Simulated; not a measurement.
# Al6Ru: relaxation and properties, part 4 of 4

This session takes Al6Ru and sets out to find the equilibrium cell, see whether it has a gap, which orbitals make up the states near it and how charge is shared and compare with the cell as listed.

DFT PBE, scalar-relativistic, plane waves, PAW. The steps go on from the part before.

## 5. The cell as listed, for comparison

Input file input.yaml:

```yaml
crystal:
  lattice:
    - [3.7297716873, -3.260128098, 0.0]
    - [3.7297716873, 3.260128098, 0.0]
    - [0.0, 0.0, 8.91300468]
  atoms:
    - { symbol: Al, position: [0.31901488, 0.31901488, 0.0] }
    - { symbol: Al, position: [0.68098512, 0.68098512, 0.5] }
    - { symbol: Al, position: [0.68098512, 0.68098512, 0.0] }
    - { symbol: Al, position: [0.31901488, 0.31901488, 0.5] }
    - { symbol: Al, position: [0.8571994, 0.1428006, 0.09841014] }
    - { symbol: Al, position: [0.1428006, 0.8571994, 0.59841014] }
    - { symbol: Al, position: [0.8571994, 0.1428006, 0.40158986] }
    - { symbol: Al, position: [0.1428006, 0.8571994, 0.90158986] }
    - { symbol: Al, position: [0.02104558, 0.617227, 0.25] }
    - { symbol: Al, position: [0.97895442, 0.382773, 0.75] }
    - { symbol: Al, position: [0.382773, 0.97895442, 0.25] }
    - { symbol: Al, position: [0.617227, 0.02104558, 0.75] }
    - { symbol: Ru, position: [0.53502658, 0.46497342, 0.25] }
    - { symbol: Ru, position: [0.46497342, 0.53502658, 0.75] }
basis:
  ecutwfc: 420
kpoints:
  mp_grid: { grid: [8, 8, 4] }
hamiltonian:
  xc: pbe
scf:
  occupations: { method: gaussian, width: 0.1 }
output:
  forces: true
  stress: true
  eigenvalues: true
  populations: true
```

The run is started by

```bash
> dft run input.yaml --threads 4 --pin off --max-ram 10240MiB --backend cpu --events-out ev --progress --plain --runs-dir out
```

Output (excerpt; [...] marks lines left out):

```text
Warning: RAYON_NUM_THREADS=4 ignored (pool sized by the plan → 4); use --threads N
[...]
Pseudopotentials: kind: paw
Pseudopotential: Al, paw, valence charge 3, recommended cutoff 420 eV (normal), Al.paw
Pseudopotential: Ru, paw, valence charge 16, recommended cutoff 420 eV (normal), Ru.paw
Functional definition: PBE
[...]
Crystal: 14 atoms, lattice volume = 216.756 Å³
[...]
  P = ⅓ Tr σ = 3.0718 GPa (30.718 kbar)
--- Band table (eV; the first three rows and the last of 63) ---
[...]
--- Löwdin populations: 14 sites ---
  site symbol       q [e]
     0     Al      3.0090
     1     Al      3.0090
     2     Al      3.0090
     3     Al      3.0090
     4     Al      2.9185
     5     Al      2.9185
     6     Al      2.9185
     7     Al      2.9185
     8     Al      2.8580
     9     Al      2.8580
    10     Al      2.8580
    11     Al      2.8580
    12     Ru     16.1417
    13     Ru     16.1417
  spilling = 0.008452 (of n_electrons = 68.000000)
```

It took 27 s on 4 threads of Intel Xeon at 2.50GHz (Skylake/Cascade Lake), shared host; peak memory 0.91 GiB.

Per atom:

```
atom  Löwdin electrons
 Al1              3.01
 Al2              3.01
 Al3              3.01
 Al4              3.01
 Al5              2.92
 Al6              2.92
 Al7              2.92
 Al8              2.92
 Al9              2.86
Al10              2.86
Al11              2.86
Al12              2.86
Ru13             16.14
Ru14             16.14
```

The Löwdin counts miss 0.57 of the 68 electrons, which the atomic orbitals do not span, so they are no charges.

## 6. Variant: accuracy high

Changes to input.yaml since step 5:

```diff
@@ -30,4 +30,4 @@
   forces: true
+  eigenvalues: true
   stress: true
-  eigenvalues: true
-  populations: true
+accuracy: high
```

The run is started by

```bash
> dft run input.yaml --threads 4 --pin off --max-ram 10240MiB --backend cpu --events-out ev --progress --plain --runs-dir out
```

Output (excerpt; [...] marks lines left out):

```text
Warning: RAYON_NUM_THREADS=4 ignored (pool sized by the plan → 4); use --threads N
[...]
Pseudopotentials: kind: paw
Pseudopotential: Al, paw, valence charge 3, recommended cutoff 420 eV (normal), Al.paw
Pseudopotential: Ru, paw, valence charge 16, recommended cutoff 420 eV (normal), Ru.paw
Functional definition: PBE
[...]
Crystal: 14 atoms, lattice volume = 216.756 Å³
[...]
  atom   5  Al     0.00000000    -0.04723594    -0.03981165
  atom   6  Al    -0.00000000     0.04723594    -0.03981165
  atom   7  Al     0.00000000    -0.04723594     0.03981165
  atom   8  Al    -0.00000000     0.04723594     0.03981165
[...]
--- Stress (GPa, compression-positive) ---
        2.633643       0.000000      -0.000000
        0.000000       3.235123      -0.000000
       -0.000000      -0.000000       3.346667
  P = ⅓ Tr σ = 3.0718 GPa (30.718 kbar)
--- Band table (eV; the first three rows and the last of 63) ---
[...]
```

Wall time 28 s (4 threads of Intel Xeon at 2.50GHz (Skylake/Cascade Lake), shared host); peak memory 0.94 GiB.

```
    run     ending  energy change  pressure (GPa)  gap (eV)  force (eV/Å)  cycles  time
 step 5  converged              0             3.1      0.00          0.08       6  27 s
variant  converged   0.0 meV/atom             3.1      0.00          0.08       9  28 s
```

The changed input (accuracy level) leaves the energy the same to the digits printed.

## 7. The listed cell with its atoms relaxed

Changes to input.yaml since step 5:

```diff
@@ -32,2 +32,9 @@
   eigenvalues: true
-  populations: true
+  write_density: true
+  write_potential: true
+  elf: true
+  volumetric_format: npy
+relax:
+  adjacent_minimum: "off"
+  f_tol: 0.01
+  max_steps: 40
```

The run is started by

```bash
> dft run input.yaml --threads 4 --pin off --max-ram 10240MiB --backend cpu --events-out ev --progress --plain --runs-dir out
```

Output (excerpt; [...] marks lines left out):

```text
Warning: output.stress: scf.convergence.dr2_threshold = 1e-7 eV (the SCF's general default) is looser than the 1.4e-9 eV advised for a printed stress (1e-10 eV for each atom of the cell: 14). What an SCF threshold leaves in a stress goes as its square root, and in the free energy as the [...]
Warning: RAYON_NUM_THREADS=4 ignored (pool sized by the plan → 4); use --threads N
[...]
Pseudopotentials: kind: paw
Pseudopotential: Al, paw, valence charge 3, recommended cutoff 420 eV (normal), Al.paw
Pseudopotential: Ru, paw, valence charge 16, recommended cutoff 420 eV (normal), Ru.paw
[...]
    - { symbol: Al, position: [0.8569744193107576, 0.14302558068924226, 0.40190998771708714] }
    - { symbol: Al, position: [0.14302558068924226, 0.8569744193107576, 0.9019099877170871] }
    - { symbol: Al, position: [0.02022106245347116, 0.6200841412808502, 0.25] }
    - { symbol: Al, position: [0.9797789375465287, 0.3799158587191496, 0.75] }
    - { symbol: Al, position: [0.3799158587191496, 0.9797789375465287, 0.25] }
    - { symbol: Al, position: [0.6200841412808502, 0.02022106245347116, 0.75] }
    - { symbol: Ru, position: [0.5343585462757277, 0.4656414537242724, 0.25] }
    - { symbol: Ru, position: [0.4656414537242724, 0.5343585462757277, 0.75] }
```

Wall time 65 s (4 threads of Intel Xeon at 2.50GHz (Skylake/Cascade Lake), shared host); peak memory 0.94 GiB.

Relaxation path:

```csv
step,E - E(step 1) (eV/cell),largest force component (eV/Å)
1,0.0000,0.0691
2,-0.0022,0.0148
3,-0.0023,0.0019
```

Step 1 is the start.

The maps below are laid out on this run's own conventional cell (a, b, c = 7.460, 6.520, 8.913 Å).

Density in a lattice plane of the grid's cell (edges 6.52 and 8.91 Å, at 0.000 of the third edge), which holds Al and Ru.

Values in e/Å³, 12 rows by 8 columns:
```
0.22 0.13 0.10 0.15 0.28 0.26 0.19 0.07
0.22 0.16 0.17 0.30 2.33 1.01 0.32 0.15
0.20 0.22 0.26 0.63 9.70 4.87 0.33 0.24
0.22 0.16 0.17 0.30 2.34 1.01 0.32 0.15
0.22 0.13 0.10 0.15 0.28 0.26 0.19 0.07
0.27 0.19 0.15 0.17 0.23 0.17 0.15 0.19
0.22 0.07 0.19 0.26 0.28 0.15 0.10 0.13
0.22 0.15 0.32 1.01 2.34 0.30 0.17 0.16
0.20 0.24 0.33 4.87 9.70 0.63 0.26 0.22
0.22 0.15 0.32 1.01 2.33 0.30 0.17 0.16
0.22 0.07 0.19 0.26 0.28 0.15 0.10 0.13
0.27 0.19 0.15 0.17 0.24 0.17 0.15 0.19
```
Columns run along the first of these edges and rows up along the second, over one cell in 8 and 12 even steps from the bottom left corner. Atoms in the plane (fractional): Al at (0.14, 0.10), Al at (0.86, 0.60), Al at (0.14, 0.40), Al at (0.86, 0.90), Ru at (0.47, 0.25), Ru at (0.53, 0.75).

ELF in the same plane.

Values, 12 rows by 8 columns:
```
0.52 0.33 0.18 0.36 0.48 0.52 0.34 0.19
0.67 0.49 0.46 0.25 0.51 0.36 0.62 0.17
0.71 0.69 0.68 0.27 0.39 0.66 0.46 0.67
0.67 0.49 0.46 0.25 0.51 0.36 0.62 0.17
0.52 0.33 0.18 0.36 0.48 0.52 0.34 0.19
0.70 0.41 0.33 0.42 0.58 0.42 0.33 0.41
0.52 0.19 0.34 0.52 0.48 0.36 0.18 0.33
0.67 0.17 0.62 0.36 0.51 0.25 0.46 0.49
0.71 0.67 0.46 0.66 0.39 0.27 0.68 0.69
0.67 0.17 0.62 0.36 0.51 0.25 0.46 0.49
0.52 0.19 0.34 0.52 0.48 0.36 0.18 0.33
0.70 0.42 0.33 0.42 0.58 0.42 0.33 0.42
```
Columns run along the first of these edges and rows up along the second, over one cell in 8 and 12 even steps from the bottom left corner. Atoms in the plane (fractional): Al at (0.14, 0.10), Al at (0.86, 0.60), Al at (0.14, 0.40), Al at (0.86, 0.90), Ru at (0.47, 0.25), Ru at (0.53, 0.75).

Both are smooth fields of the valence electrons: close to the nuclei they are not physical.

Maxima of ELF outside the ion cores: 0.79 beside Al, off the lines to its neighbours, 1.2 Å from Al; 0.71 on the Al–Ru line, 0.9 Å from Al; 0.67 on the Al–Al line, 1.2 Å from Al.

## 8. Outcome

What follows sums up all 4 parts. Changes of volume or cell count from the first structure of part 1.

| quantity | value |
| --- | --- |
| relaxed cell (conventional) | a = 7.495 Å, b = 6.580 Å, c = 9.019 Å, α = 90.00°, β = 90.00°, γ = 90.00° |
| space group (0.01 Å) | Cmcm (No. 63) |
| volume | 15.89 Å³/atom |
| formation energy (elements from runs with the same settings, not shown) | -0.32 eV/atom |
| gap | none (metal) |
| states at the Fermi level | 3.46 per eV per cell |
| listed cell | 4.0 meV/atom above the relaxed cell, 3.1 GPa, gap none (metal) |
| listed cell, atoms relaxed | 3.8 meV/atom above the relaxed cell, 3.0 GPa, gap none (metal) |
| step 6, run with accuracy high (against step 5) | 0.0 meV/atom |

In words: The cell grew by 2.6 % in volume on relaxing. There is no gap at this level. Of the projected weight within 0.25 eV of the Fermi level, the largest part is Al 3p (59 %) and Al 3s (21 %). 
